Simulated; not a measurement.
# TaN (quintet): B2PLYP, RPA-PBE over vertical spin and charge gaps, def2-SVP

How well do these functionals follow the top wave-function level for TaN (quintet) over vertical spin and charge gaps?

The runs use an electronic-structure code, Gaussian basis; def2-SVP, all electrons in the functionals, frozen cores in the correlation of double hybrids and RPA.

To be run: B2PLYP, RPA-PBE, at charge 0, quintet; charge 0, triplet; charge 0, septet; charge 1, quartet; charge 1, sextet.

19 further runs of the same task are left out: 5 for a known fault of the program, 4 that didn't finish, 10 set aside as unsound or not needed.

## (1) The system

The geometry is a PBE0/def2-TZVP stationary point (not a proven minimum). No spin-orbit coupling is included. Elements past krypton take def2 core potentials.

2 atoms, charge 0, spin multiplicity 5.

Atoms are counted from 1 here; the program's logs count them from 0.

Bond lengths: Ta1–N2 1.820 Å.

No dispersion term is added.

The geometry shown and the zero of energy belong to the point charge 0, quintet. The yardstick, UCCSD(T), and other wave-function levels (R restricted, U unrestricted, valence and pair active spaces) come from earlier runs.

## (2) B2PLYP, charge 0, quintet

in.yaml

```yaml
crystal:
  periodic: [false, false, false]
  atoms:
    - {symbol: Ta, position_ang: [0.000000, 0.000000, 0.000000]}
    - {symbol: N, position_ang: [0.000000, 0.000000, 1.819600]}
basis:
  gaussian: {orbitals: def2-SVP}
magnetization: {spin_polarized: true, initial_magnetization: 4}
hamiltonian: {xc: {name: B2PLYP}}
correlation: {electrons: outside_noble_gas}
```

Command:

```bash
$ dft run in.yaml --threads 1 --pin off --events-out ev --progress --plain --max-ram 2393MiB
```

The log of the run:

```text
Functional definition: B2PLYP
  name "B2PLYP"
  cite "Grimme, J. Chem. Phys. 124, 034108 (2006) doi:10.1063/1.2148954"
  cite "Becke, Phys. Rev. A 38, 3098 (1988) doi:10.1103/PhysRevA.38.3098"
  cite "Lee, Yang & Parr, Phys. Rev. B 37, 785 (1988) doi:10.1103/PhysRevB.37.785"
  parameter a = 0.53
  parameter c = 0.27
  exchange = (1 - a)*b88_x + a*exact_x
  correlation = (1 - c)*lyp_c + c*(mp2_os + mp2_ss)
457 factors; integrals over basis functions are off by at most 8.5e-4 eV
mean field evaluation 1: about -3021.4724 eV, gradient 2.8e1 eV
mean field evaluation 2: about -3021.5689 eV, gradient 2.8e1 eV
mean field evaluation 4: about -3025.5365 eV, gradient 3.0e0 eV
mean field evaluation 8: about -3025.6568 eV, gradient 4.6e-1 eV
mean field evaluation 16: about -3025.6716 eV, gradient 5.8e-3 eV
mean field evaluation 32: about -3025.5966 eV, gradient 3.5e-1 eV
mean field evaluation 64: about -3025.0814 eV, gradient 3.8e0 eV
mean field -3025.67159726 eV, -111.1913803256 hartree, gradient 3.4e-7 eV, S^2 6.011429; 8 other end points of the search recorded, 0 dependent functions left out
5 core orbitals not correlated: weight in the atoms' cores, before any rotation towards them, 0.990 or more for the frozen orbitals, at most 0.007 for the correlated occupied ones
reference -3025.67171068 eV, -111.1913844937 hartree; 7, 3 occupied and 34, 38 virtual orbitals, 457 factors
second order -8.42181219 eV of doubles, -0.00000000 eV of singles
Total energy: -3027.94559997 eV, -111.2749483838 hartree
```

Run time: 8 s. Hardware: 1 thread of Arm Neoverse V2, shared host.

From the report: ⟨S²⟩ of the determinant 6.011 (pure quintet: 6.00).

## (3) B2PLYP, charge 0, triplet

in.yaml: that of step 2 with these lines changed.

```diff
@@ -7,3 +7,3 @@
   gaussian: {orbitals: def2-SVP}
-magnetization: {spin_polarized: true, initial_magnetization: 4}
+magnetization: {spin_polarized: true, initial_magnetization: 2}
 hamiltonian: {xc: {name: B2PLYP}}
```

The command is unchanged.

The log of the run:

```text
Functional definition: B2PLYP
  name "B2PLYP"
  cite "Grimme, J. Chem. Phys. 124, 034108 (2006) doi:10.1063/1.2148954"
  cite "Becke, Phys. Rev. A 38, 3098 (1988) doi:10.1103/PhysRevA.38.3098"
  cite "Lee, Yang & Parr, Phys. Rev. B 37, 785 (1988) doi:10.1103/PhysRevB.37.785"
  parameter a = 0.53
  parameter c = 0.27
  exchange = (1 - a)*b88_x + a*exact_x
  correlation = (1 - c)*lyp_c + c*(mp2_os + mp2_ss)
457 factors; integrals over basis functions are off by at most 8.5e-4 eV
mean field evaluation 1: about -3011.2470 eV, gradient 5.6e1 eV
mean field evaluation 2: about -3011.3425 eV, gradient 5.6e1 eV
mean field evaluation 4: about -3026.4495 eV, gradient 7.0e0 eV
mean field evaluation 8: about -3026.7795 eV, gradient 8.7e-1 eV
mean field evaluation 16: about -3026.9346 eV, gradient 4.1e-2 eV
mean field evaluation 32: about -3026.3190 eV, gradient 5.1e0 eV
mean field evaluation 64: about -2993.5199 eV, gradient 3.7e1 eV
mean field -3026.93433712 eV, -111.2377851594 hartree, gradient 1.5e-6 eV, S^2 2.324831; 6 other end points of the search recorded, 0 dependent functions left out
5 core orbitals not correlated: weight in the atoms' cores, before any rotation towards them, 0.990 or more for the frozen orbitals, at most 0.007 for the correlated occupied ones
reference -3026.93445019 eV, -111.2377893146 hartree; 6, 4 occupied and 35, 37 virtual orbitals, 457 factors
second order -11.20910708 eV of doubles, -0.00000000 eV of singles
Total energy: -3029.96090910 eV, -111.3490096282 hartree
```

Run time: 4.7 s. Hardware: 1 thread of Arm Neoverse V2, shared host.

From the report: ⟨S²⟩ of the determinant 2.325 (pure triplet: 2.00).

From charge 0, quintet: -194.4 kJ/mol.

## (4) B2PLYP, charge 0, septet

in.yaml: that of step 3 with these lines changed.

```diff
@@ -7,3 +7,3 @@
   gaussian: {orbitals: def2-SVP}
-magnetization: {spin_polarized: true, initial_magnetization: 2}
+magnetization: {spin_polarized: true, initial_magnetization: 6}
 hamiltonian: {xc: {name: B2PLYP}}
```

Same command.

The log of the run:

```text
Functional definition: B2PLYP
  name "B2PLYP"
  cite "Grimme, J. Chem. Phys. 124, 034108 (2006) doi:10.1063/1.2148954"
  cite "Becke, Phys. Rev. A 38, 3098 (1988) doi:10.1103/PhysRevA.38.3098"
  cite "Lee, Yang & Parr, Phys. Rev. B 37, 785 (1988) doi:10.1103/PhysRevB.37.785"
  parameter a = 0.53
  parameter c = 0.27
  exchange = (1 - a)*b88_x + a*exact_x
  correlation = (1 - c)*lyp_c + c*(mp2_os + mp2_ss)
457 factors; integrals over basis functions are off by at most 8.5e-4 eV
mean field evaluation 1: about -3021.2664 eV, gradient 1.3e1 eV
mean field evaluation 2: about -3021.4136 eV, gradient 1.2e1 eV
mean field evaluation 4: about -3022.4939 eV, gradient 1.7e0 eV
mean field evaluation 8: about -3022.5811 eV, gradient 5.6e-1 eV
mean field evaluation 16: about -3022.5896 eV, gradient 3.8e-3 eV
mean field evaluation 32: about -3022.8563 eV, gradient 1.1e0 eV
mean field evaluation 64: about -3022.3842 eV, gradient 1.0e0 eV
mean field evaluation 96: about -3022.8995 eV, gradient 5.0e-1 eV
mean field evaluation 128: about -3022.9035 eV, gradient 5.4e-2 eV
mean field -3022.90694957 eV, -111.0897813967 hartree, gradient 2.3e-9 eV, S^2 12.005374; 9 other end points of the search recorded, 0 dependent functions left out
5 core orbitals not correlated: weight in the atoms' cores, before any rotation towards them, 0.984 or more for the frozen orbitals, at most 0.012 for the correlated occupied ones
reference -3022.90706233 eV, -111.0897855407 hartree; 8, 2 occupied and 33, 39 virtual orbitals, 457 factors
second order -5.18401646 eV of doubles, -0.00000000 eV of singles
Total energy: -3024.30674678 eV, -111.1412229953 hartree
```

Wall time 17 s (1 thread of Arm Neoverse V2, shared host).

From the report: ⟨S²⟩ of the determinant 12.005 (pure septet: 12.00).

From charge 0, quintet: +351.1 kJ/mol.

## (5) B2PLYP, charge 1, quartet

in.yaml: that of step 4 with these lines changed.

```diff
@@ -7,3 +7,4 @@
   gaussian: {orbitals: def2-SVP}
-magnetization: {spin_polarized: true, initial_magnetization: 6}
+total_charge: 1
+magnetization: {spin_polarized: true, initial_magnetization: 3}
 hamiltonian: {xc: {name: B2PLYP}}
```

The command is unchanged.

The log of the run:

```text
Functional definition: B2PLYP
  name "B2PLYP"
  cite "Grimme, J. Chem. Phys. 124, 034108 (2006) doi:10.1063/1.2148954"
  cite "Becke, Phys. Rev. A 38, 3098 (1988) doi:10.1103/PhysRevA.38.3098"
  cite "Lee, Yang & Parr, Phys. Rev. B 37, 785 (1988) doi:10.1103/PhysRevB.37.785"
  parameter a = 0.53
  parameter c = 0.27
  exchange = (1 - a)*b88_x + a*exact_x
  correlation = (1 - c)*lyp_c + c*(mp2_os + mp2_ss)
457 factors; integrals over basis functions are off by at most 8.5e-4 eV
mean field evaluation 1: about -3002.2395 eV, gradient 5.5e1 eV
mean field evaluation 2: about -3002.3956 eV, gradient 5.5e1 eV
mean field evaluation 4: about -3017.8089 eV, gradient 9.2e0 eV
mean field evaluation 8: about -3018.4408 eV, gradient 7.1e-1 eV
mean field evaluation 16: about -3018.4544 eV, gradient 5.3e-2 eV
mean field evaluation 32: about -3018.4546 eV, gradient 1.5e-5 eV
mean field evaluation 64: about -3018.4614 eV, gradient 2.3e-2 eV
mean field evaluation 96: about -3018.4812 eV, gradient 5.4e-1 eV
mean field evaluation 128: about -3018.4893 eV, gradient 7.4e-2 eV
mean field evaluation 160: about -2966.7235 eV, gradient 4.0e1 eV
mean field -3018.48948549 eV, -110.9274425862 hartree, gradient 6.5e-9 eV, S^2 3.760963; 9 other end points of the search recorded, 0 dependent functions left out
5 core orbitals not correlated: weight in the atoms' cores, before any rotation towards them, 0.992 or more for the frozen orbitals, at most 0.006 for the correlated occupied ones
reference -3018.48960498 eV, -110.9274469772 hartree; 6, 3 occupied and 35, 38 virtual orbitals, 457 factors
second order -8.71485626 eV of doubles, -0.00000000 eV of singles
Total energy: -3020.84261617 eV, -111.0139185435 hartree
```

Run time: 18 s. Hardware: 1 thread of Arm Neoverse V2, shared host.

From the report: ⟨S²⟩ of the determinant 3.761 (pure quartet: 3.75).

From charge 0, quintet: +685.3 kJ/mol.

## (6) B2PLYP, charge 1, sextet

in.yaml: that of step 5 with these lines changed.

```diff
@@ -8,3 +8,3 @@
 total_charge: 1
-magnetization: {spin_polarized: true, initial_magnetization: 3}
+magnetization: {spin_polarized: true, initial_magnetization: 5}
 hamiltonian: {xc: {name: B2PLYP}}
```

Same command.

The log of the run:

```text
Functional definition: B2PLYP
  name "B2PLYP"
  cite "Grimme, J. Chem. Phys. 124, 034108 (2006) doi:10.1063/1.2148954"
  cite "Becke, Phys. Rev. A 38, 3098 (1988) doi:10.1103/PhysRevA.38.3098"
  cite "Lee, Yang & Parr, Phys. Rev. B 37, 785 (1988) doi:10.1103/PhysRevB.37.785"
  parameter a = 0.53
  parameter c = 0.27
  exchange = (1 - a)*b88_x + a*exact_x
  correlation = (1 - c)*lyp_c + c*(mp2_os + mp2_ss)
457 factors; integrals over basis functions are off by at most 8.5e-4 eV
mean field evaluation 1: about -3012.7543 eV, gradient 2.9e1 eV
mean field evaluation 2: about -3012.9153 eV, gradient 2.9e1 eV
mean field evaluation 4: about -3016.9860 eV, gradient 3.2e0 eV
mean field evaluation 8: about -3017.0707 eV, gradient 2.4e-1 eV
mean field evaluation 16: about -3017.0721 eV, gradient 5.1e-4 eV
mean field evaluation 32: about -3017.0059 eV, gradient 2.8e-1 eV
mean field evaluation 64: about -3016.9692 eV, gradient 9.0e-1 eV
mean field -3017.07211861 eV, -110.8753553140 hartree, gradient 3.0e-6 eV, S^2 8.755367; 6 other end points of the search recorded, 0 dependent functions left out
5 core orbitals not correlated: weight in the atoms' cores, before any rotation towards them, 0.986 or more for the frozen orbitals, at most 0.011 for the correlated occupied ones
reference -3017.07223851 eV, -110.8753597204 hartree; 7, 2 occupied and 34, 39 virtual orbitals, 457 factors
second order -5.11562965 eV of doubles, -0.00000000 eV of singles
Total energy: -3018.45345852 eV, -110.9261186194 hartree
```

Wall time 6 s (1 thread of Arm Neoverse V2, shared host).

From the report: ⟨S²⟩ of the determinant 8.755 (pure sextet: 8.75).

From charge 0, quintet: +915.9 kJ/mol.

(Continued in part 2 of 2.)
